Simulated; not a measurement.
**The series with 5 electrons, B to Db¹⁰⁰⁺**

What does a rising nuclear charge do to the levels of a fixed set of electrons? The series is run ion by ion, each ion in its NIST ground configuration.

Program: a radial shooting solver on a logarithmic mesh, Libxc functionals. Level of theory: Dirac Kohn-Sham, PBE, spin-unpolarised, spherical densities, point nucleus; open shells fill j = l - 1/2 first. These are calculated values, not measurements, unless marked.

**1. The atom as given**

* electrons: 5
* ions: B, Ne⁵⁺, P¹⁰⁺, Ca¹⁵⁺, Mn²⁰⁺, Zn²⁵⁺, Br³⁰⁺, Zr³⁵⁺, Rh⁴⁰⁺, Sn⁴⁵⁺, Cs⁵⁰⁺, Nd⁵⁵⁺, Tb⁶⁰⁺, Yb⁶⁵⁺, Re⁷⁰⁺, Hg⁷⁵⁺, At⁸⁰⁺, Th⁸⁵⁺, Am⁹⁰⁺, Fm⁹⁵⁺, Db¹⁰⁰⁺
* configuration: NIST ground configuration of each

In the logs a row gives level, spin channel, occupation and eigenvalue; Etot, Ekin, Encl (electron-nucleus), Eh (Hartree) and Exc are energies, all in hartree; err is the last residual, it the number of iterations.

**2. B, [He] 2s2 2p1**

The run's settings:

```text
Z 5
configuration [He] 2s2 2p1
relativity Dirac
functional pbe,pbe
spin unpolarised
j_filling energy
nucleus point
c 137.035999084
```

The log of the run:

```text
1s1/2   1   2.0000          -6.63635461
2s1/2   1   2.0000          -0.34698304
2p1/2   1   1.0000          -0.13258955
2p3/2   1   0.0000          -0.13247038
Etot -24.603276838847087
Ekin 24.520108574747837
Encl -56.887578502774716
Eh 11.5635068945931
Exc -3.799313805413311
err 5.463389225758283e-10
it 13
```

2p1/2 is the highest filled level (-3.608 eV).

From the orbitals of this run (lengths in bohr):

| level | occupation | energy (eV) | <r> | outermost maximum (interpolated) | 90 % within | nodes |
| --- | --- | --- | --- | --- | --- | --- |
| 1s1/2 | 2 | -180.58 | 0.3294 | 0.210 | 0.593 | 0 |
| 2s1/2 | 2 | -9.442 | 1.952 | 1.52 | 3.11 | 1 |
| 2p1/2 | 1 | -3.608 | 2.301 | 1.58 | 3.97 | 0 |
| 2p3/2 | 0 | -3.605 | 2.302 | 1.58 | 3.98 | 0 |

Radial density 4πr²ρ:

```
r (bohr)  4πr²ρ (e/bohr)
  0.0111          0.1008
  0.0154          0.1859
  0.0212          0.3325
  0.0292          0.5817
  0.0406           1.000
  0.0559           1.628
  0.0769           2.504
   0.107           3.592
   0.147           4.591
   0.203           5.090
   0.281           4.637
   0.387           3.281
   0.533           1.758
   0.740          0.9713
    1.02           1.121
    1.40           1.462
    1.95           1.294
    2.68          0.7156
    3.70          0.2424
    5.13         0.04823
    7.06        0.005818
```

**3. Ne⁵⁺, [He] 2s2 2p1**

Changes since step 2:

```diff
@@ -1,2 +1,2 @@
-Z 5
+Z 10
 configuration [He] 2s2 2p1
```

The log of the run:

```text
1s1/2   1   2.0000         -36.56083821
2s1/2   1   2.0000          -5.90825221
2p1/2   1   1.0000          -5.16640902
2p3/2   1   0.0000          -5.15908188
Etot -116.06740975009868
Ekin 116.24382415318286
Encl -252.1004741522488
Eh 28.350782282351844
Exc -8.561542033384562
err 1.8958121997542512e-10
it 13
```

2p1/2 is the highest filled level (-140.59 eV).

**4. P¹⁰⁺, [He] 2s2 2p1**

Changes since step 3:

```diff
@@ -1,2 +1,2 @@
-Z 10
+Z 15
 configuration [He] 2s2 2p1
```

The log of the run:

```text
1s1/2   1   2.0000         -91.71492154
2s1/2   1   2.0000         -17.79851282
2p1/2   1   1.0000         -16.53409743
2p3/2   1   0.0000         -16.48339750
Etot -276.86376922704886
Ekin 278.4130400967058
Encl -586.9731124732082
Eh 45.01648038540598
Exc -13.320177235952485
err 4.1657447821005174e-11
it 13
```

2p1/2 is the highest filled level (-449.92 eV).

**5. Ca¹⁵⁺, [He] 2s2 2p1**

Changes since step 4:

```diff
@@ -1,2 +1,2 @@
-Z 15
+Z 20
 configuration [He] 2s2 2p1
```

The log of the run:

```text
1s1/2   1   2.0000        -172.27381544
2s1/2   1   2.0000         -36.05232323
2p1/2   1   1.0000         -34.25918380
2p3/2   1   0.0000         -34.07390931
Etot -507.6691183678281
Ekin 513.1412750597389
Encl -1064.4952127017702
Eh 61.807726660602704
Exc -18.12290738639942
err 1.0735562466762045e-09
it 13
```

Highest occupied level: 2p1/2 at -932.24 eV.

**6. Mn²⁰⁺, [He] 2s2 2p1**

Changes since step 5:

```diff
@@ -1,2 +1,2 @@
-Z 20
+Z 25
 configuration [He] 2s2 2p1
```

The log of the run:

```text
1s1/2   1   2.0000        -278.56851668
2s1/2   1   2.0000         -60.76713436
2p1/2   1   1.0000         -58.43353714
2p3/2   1   0.0000         -57.94007747
Etot -809.5096047667905
Ekin 823.6012261954392
Encl -1688.9267778775998
Eh 78.80812132879262
Exc -22.99217441342246
err 5.496410875649247e-10
it 13
```

Highest occupied level: 2p1/2 at -1590.1 eV.

**7. Zn²⁵⁺, [He] 2s2 2p1**

Changes since step 6:

```diff
@@ -1,2 +1,2 @@
-Z 25
+Z 30
 configuration [He] 2s2 2p1
```

The log of the run:

```text
1s1/2   1   2.0000        -411.05056769
2s1/2   1   2.0000         -92.07882449
2p1/2   1   1.0000         -89.18830104
2p3/2   1   0.0000         -88.10108946
Etot -1183.7572548242888
Ekin 1214.1047282717398
Encl -2466.0020347526024
Eh 96.08940485974236
Exc -27.94935320316864
err 3.145802568331218e-10
it 13
```

2p1/2 is the highest filled level (-2426.9 eV).

**8. Br³⁰⁺, [He] 2s2 2p1**

Changes since step 7:

```diff
@@ -1,2 +1,2 @@
-Z 30
+Z 35
 configuration [He] 2s2 2p1
```

The log of the run:

```text
1s1/2   1   2.0000        -570.29834946
2s1/2   1   2.0000        -130.16307843
2p1/2   1   1.0000        -126.69435528
2p3/2   1   0.0000        -124.58327901
Etot -1632.1584636476528
Ekin 1690.263601272113
Encl -3403.1298403993287
Eh 113.72488606933405
Exc -33.01711058977106
err 1.9541808464440801e-10
it 13
```

Highest occupied level: 2p1/2 at -3447.5 eV.

**9. Zr³⁵⁺, [He] 2s2 2p1**

Changes since step 8:

```diff
@@ -1,2 +1,2 @@
-Z 35
+Z 40
 configuration [He] 2s2 2p1
```

The log of the run:

```text
1s1/2   1   2.0000        -757.02964105
2s1/2   1   2.0000        -175.23934456
2p1/2   1   1.0000        -171.16592096
2p3/2   1   0.0000        -167.41964929
Etot -2156.874483592521
Ekin 2259.2141535391893
Encl -4509.6618419049355
Eh 131.79358822496891
Exc -38.2203834517437
err 1.2886209441260277e-10
it 13
```

Highest occupied level: 2p1/2 at -4657.7 eV.

**10. Rh⁴⁰⁺, [He] 2s2 2p1**

Changes since step 9:

```diff
@@ -1,2 +1,2 @@
-Z 40
+Z 45
 configuration [He] 2s2 2p1
```

The log of the run:

```text
1s1/2   1   2.0000        -972.11882763
2s1/2   1   2.0000        -227.57638120
2p1/2   1   1.0000        -222.86586309
2p3/2   1   0.0000        -216.64981175
Etot -2760.534747008342
Ekin 2929.921548013101
Encl -5797.252067988675
Eh 150.3829895924688
Exc -43.58721662523696
err 8.90181272899342e-11
it 13
```

The top filled level is 2p1/2, -6064.5 eV.

**11. Sn⁴⁵⁺, [He] 2s2 2p1**

Changes since step 10:

```diff
@@ -1,2 +1,2 @@
-Z 45
+Z 50
 configuration [He] 2s2 2p1
```

The log of the run:

```text
1s1/2   1   2.0000       -1216.61941524
2s1/2   1   2.0000        -287.49955687
2p1/2   1   1.0000        -282.11274573
2p3/2   1   0.0000        -272.32005513
Etot -3446.30605716511
Ekin 3713.590663968496
Encl -7280.338781980288
Eh 169.5917748914713
Exc -49.14971404478864
err 6.39220538918833e-11
it 13
```

The top filled level is 2p1/2, -7676.7 eV.

**12. Cs⁵⁰⁺, [He] 2s2 2p1**

Changes since step 11:

```diff
@@ -1,2 +1,2 @@
-Z 50
+Z 55
 configuration [He] 2s2 2p1
```

The log of the run:

```text
1s1/2   1   2.0000       -1491.79324231
2s1/2   1   2.0000        -355.40035647
2p1/2   1   1.0000        -349.29004594
2p3/2   1   0.0000        -334.48347221
Etot -4217.982198943844
Ekin 4624.223117968241
Encl -8976.7931862355
Eh 189.53309648080096
Exc -54.94522715738674
err 1.0776556233143514e-08
it 12
```

2p1/2 is the highest filled level (-9504.7 eV).

**13. Nd⁵⁵⁺, [He] 2s2 2p1**

Changes since step 12:

```diff
@@ -1,2 +1,2 @@
-Z 55
+Z 60
 configuration [He] 2s2 2p1
```

The log of the run:

```text
1s1/2   1   2.0000       -1799.14846587
2s1/2   1   2.0000        -431.74878309
2p1/2   1   1.0000        -424.85818018
2p3/2   1   0.0000        -403.20011891
Etot -5080.10048654004
Ekin 5679.379719101399
Encl -10908.801007976326
Eh 210.33870629086914
Exc -61.01790395598205
err 9.2376852016144e-09
it 12
```

The top filled level is 2p1/2, -11561.0 eV.

**14. Tb⁶⁰⁺, [He] 2s2 2p1**

Changes since step 13:

```diff
@@ -1,2 +1,2 @@
-Z 60
+Z 65
 configuration [He] 2s2 2p1
```

The log of the run:

```text
1s1/2   1   2.0000       -2140.48933992
2s1/2   1   2.0000        -517.10966093
2p1/2   1   1.0000        -509.37030584
2p3/2   1   0.0000        -478.53719220
Etot -6038.094635684219
Ekin 6901.238477611152
Encl -13104.07672820982
Eh 232.16437934735944
Exc -67.42076443290992
err 8.021057237514187e-09
it 12
```

The top filled level is 2p1/2, -13860.7 eV.

**15. Yb⁶⁵⁺, [He] 2s2 2p1**

Changes since step 14:

```diff
@@ -1,2 +1,2 @@
-Z 65
+Z 70
 configuration [He] 2s2 2p1
```

The log of the run:

```text
1s1/2   1   2.0000       -2517.98220843
2s1/2   1   2.0000        -612.16431797
2p1/2   1   1.0000        -603.49331508
2p3/2   1   0.0000        -560.56921510
Etot -7098.497710616756
Ekin 8318.088298391496
Encl -15597.564680953627
Eh 255.1972205489775
Exc -74.2185486036033
err 7.046073354686383e-09
it 12
```

2p1/2 is the highest filled level (-16421.9 eV).

**16. Re⁷⁰⁺, [He] 2s2 2p1**

Changes since step 15:

```diff
@@ -1,2 +1,2 @@
-Z 70
+Z 75
 configuration [He] 2s2 2p1
```

The log of the run:

```text
1s1/2   1   2.0000       -2934.24432779
2s1/2   1   2.0000        -717.73986467
2p1/2   1   1.0000        -708.03614338
2p3/2   1   0.0000        -649.37821365
Etot -8269.21573046978
Ekin 9966.482159005827
Encl -18433.871918635163
Eh 279.6657489937711
Exc -81.49171983421543
err 6.260165046935773e-09
it 12
```

The top filled level is 2p1/2, -19266.6 eV.

**17. Hg⁷⁵⁺, [He] 2s2 2p1**

Changes since step 16:

```diff
@@ -1,2 +1,2 @@
-Z 75
+Z 80
 configuration [He] 2s2 2p1
```

The log of the run:

```text
1s1/2   1   2.0000       -3392.46566588
2s1/2   1   2.0000        -834.84947764
2p1/2   1   1.0000        -823.98865113
2p3/2   1   0.0000        -745.05386293
Etot -9559.90356388143
Ekin 11894.418452541902
Encl -21670.83394561531
Eh 305.85416934538586
Exc -89.342240153407
err 5.6298590800878506e-09
it 12
```

Highest occupied level: 2p1/2 at -22422 eV.

**18. At⁸⁰⁺, [He] 2s2 2p1**

Changes since step 17:

```diff
@@ -1,2 +1,2 @@
-Z 80
+Z 85
 configuration [He] 2s2 2p1
```

The log of the run:

```text
1s1/2   1   2.0000       -3896.57972331
2s1/2   1   2.0000        -964.74909205
2p1/2   1   1.0000        -952.57623195
2p3/2   1   0.0000        -847.69356553
Etot -10982.493216531153
Ekin 14166.180097660612
Encl -25384.894301775465
Eh 334.1231355796942
Exc -97.90214799599411
err 5.136949155920917e-09
it 12
```

Highest occupied level: 2p1/2 at -25921 eV.

**19. Th⁸⁵⁺, [He] 2s2 2p1**

Changes since step 18:

```diff
@@ -1,2 +1,2 @@
-Z 85
+Z 90
 configuration [He] 2s2 2p1
```

The log of the run:

```text
1s1/2   1   2.0000       -4451.50966747
2s1/2   1   2.0000       -1109.01938048
2p1/2   1   1.0000       -1095.33859256
2p3/2   1   0.0000        -957.40240099
Etot -12551.956776775589
Ekin 16869.95270211753
Encl -29679.503676840814
Eh 364.9409298604621
Exc -107.34673191276937
err 4.776874132015788e-09
it 12
```

The top filled level is 2p1/2, -29806 eV.

**20. Am⁹⁰⁺, [He] 2s2 2p1**

Changes since step 19:

```diff
@@ -1,2 +1,2 @@
-Z 90
+Z 95
 configuration [He] 2s2 2p1
```

The log of the run:

```text
1s1/2   1   2.0000       -5063.53471135
2s1/2   1   2.0000       -1269.68823180
2p1/2   1   1.0000       -1254.24713380
2p3/2   1   0.0000       -1074.29284011
Etot -14287.44492231308
Ekin 20130.320134473448
Encl -34698.7815245856
Eh 398.93204157402397
Exc -117.9155737749476
err 4.565137497279815e-09
it 12
```

2p1/2 is the highest filled level (-34130 eV).

**21. Fm⁹⁵⁺, [He] 2s2 2p1**

Changes since step 20:

```diff
@@ -1,2 +1,2 @@
-Z 95
+Z 100
 configuration [He] 2s2 2p1
```

The log of the run:

```text
1s1/2   1   2.0000       -5740.85749978
2s1/2   1   2.0000       -1449.42115287
2p1/2   1   1.0000       -1431.88685623
2p3/2   1   0.0000       -1198.48403222
Etot -16214.054857917914
Ekin 24129.80427890661
Encl -40650.86762500291
Eh 436.95627184045054
Exc -129.9477836620649
err 4.5542842172940506e-09
it 12
```

2p1/2 is the highest filled level (-38964 eV).

**22. Db¹⁰⁰⁺, [He] 2s2 2p1**

Changes since step 21:

```diff
@@ -1,2 +1,2 @@
-Z 100
+Z 105
 configuration [He] 2s2 2p1
```

The log of the run:

```text
1s1/2   1   2.0000       -6494.52687625
2s1/2   1   2.0000       -1651.83216541
2p1/2   1   1.0000       -1631.75230072
2p3/2   1   0.0000       -1330.10030049
Etot -18365.71420435356
Ekin 29148.344281004905
Encl -47850.35867069007
Eh 480.24469051852503
Exc -143.94450518692148
err 2.0509842652990367e-08
it 11
```

2p1/2 is the highest filled level (-44402 eV).

**23. Results**

```csv
ion,E (hartree),ε(1s1/2) (eV),ε(2s1/2) (eV),ε(2p1/2) (eV),"ε(2p3/2, empty) (eV)",<r>(2p1/2) (bohr)
B,-24.60328,-180.58,-9.442,-3.608,-3.605,2.301
Ne⁵⁺,-116.06741,-994.87,-160.77,-140.59,-140.39,0.6666
P¹⁰⁺,-276.86377,-2495.7,-484.32,-449.92,-448.54,0.3968
Ca¹⁵⁺,-507.66912,-4687.8,-981.03,-932.24,-927.20,0.2822
Mn²⁰⁺,-809.50960,-7580.2,-1653.6,-1590.1,-1576.6,0.2185
Zn²⁵⁺,-1183.75725,-11185.3,-2505.6,-2426.9,-2397.4,0.1777
Br³⁰⁺,-1632.15846,-15518.6,-3541.9,-3447.5,-3390.1,0.1493
Zr³⁵⁺,-2156.87448,-20600,-4768.5,-4657.7,-4555.7,0.1283
Rh⁴⁰⁺,-2760.53475,-26453,-6192.7,-6064.5,-5895.3,0.1120
Sn⁴⁵⁺,-3446.30606,-33106,-7823.3,-7676.7,-7410.2,0.09910
Cs⁵⁰⁺,-4217.9822,-40594,-9670.9,-9504.7,-9101.8,0.08848
Nd⁵⁵⁺,-5080.1005,-48957,-11748.5,-11561.0,-10971.6,0.07958
Tb⁶⁰⁺,-6038.0946,-58246,-14071.3,-13860.7,-13021.7,0.07199
Yb⁶⁵⁺,-7098.4977,-68518,-16657.8,-16421.9,-15253.9,0.06541
Re⁷⁰⁺,-8269.2157,-79845,-19530.7,-19266.6,-17670.5,0.05962
Hg⁷⁵⁺,-9559.9036,-92314,-22717,-22422,-20274,0.05446
At⁸⁰⁺,-10982.4932,-106031,-26252,-25921,-23067,0.04981
Th⁸⁵⁺,-12551.9568,-121132,-30178,-29806,-26052,0.04558
Am⁹⁰⁺,-14287.4449,-137786,-34550,-34130,-29233,0.04168
Fm⁹⁵⁺,-16214.0549,-156217,-39441,-38964,-32612,0.03805
Db¹⁰⁰⁺,-18365.7142,-176725,-44949,-44402,-36194,0.03464
```

From B to Db¹⁰⁰⁺ the 2p1/2 level deepens by a factor 12307 and shrinks by a factor 66.4. The order of these tabulated levels, which need not hold every outer shell, does not change along the series.

Cost: 21 timed runs behind this took 0.02 to 0.03 s of wall time each (median 0.02 s), on one thread (processor not recorded).
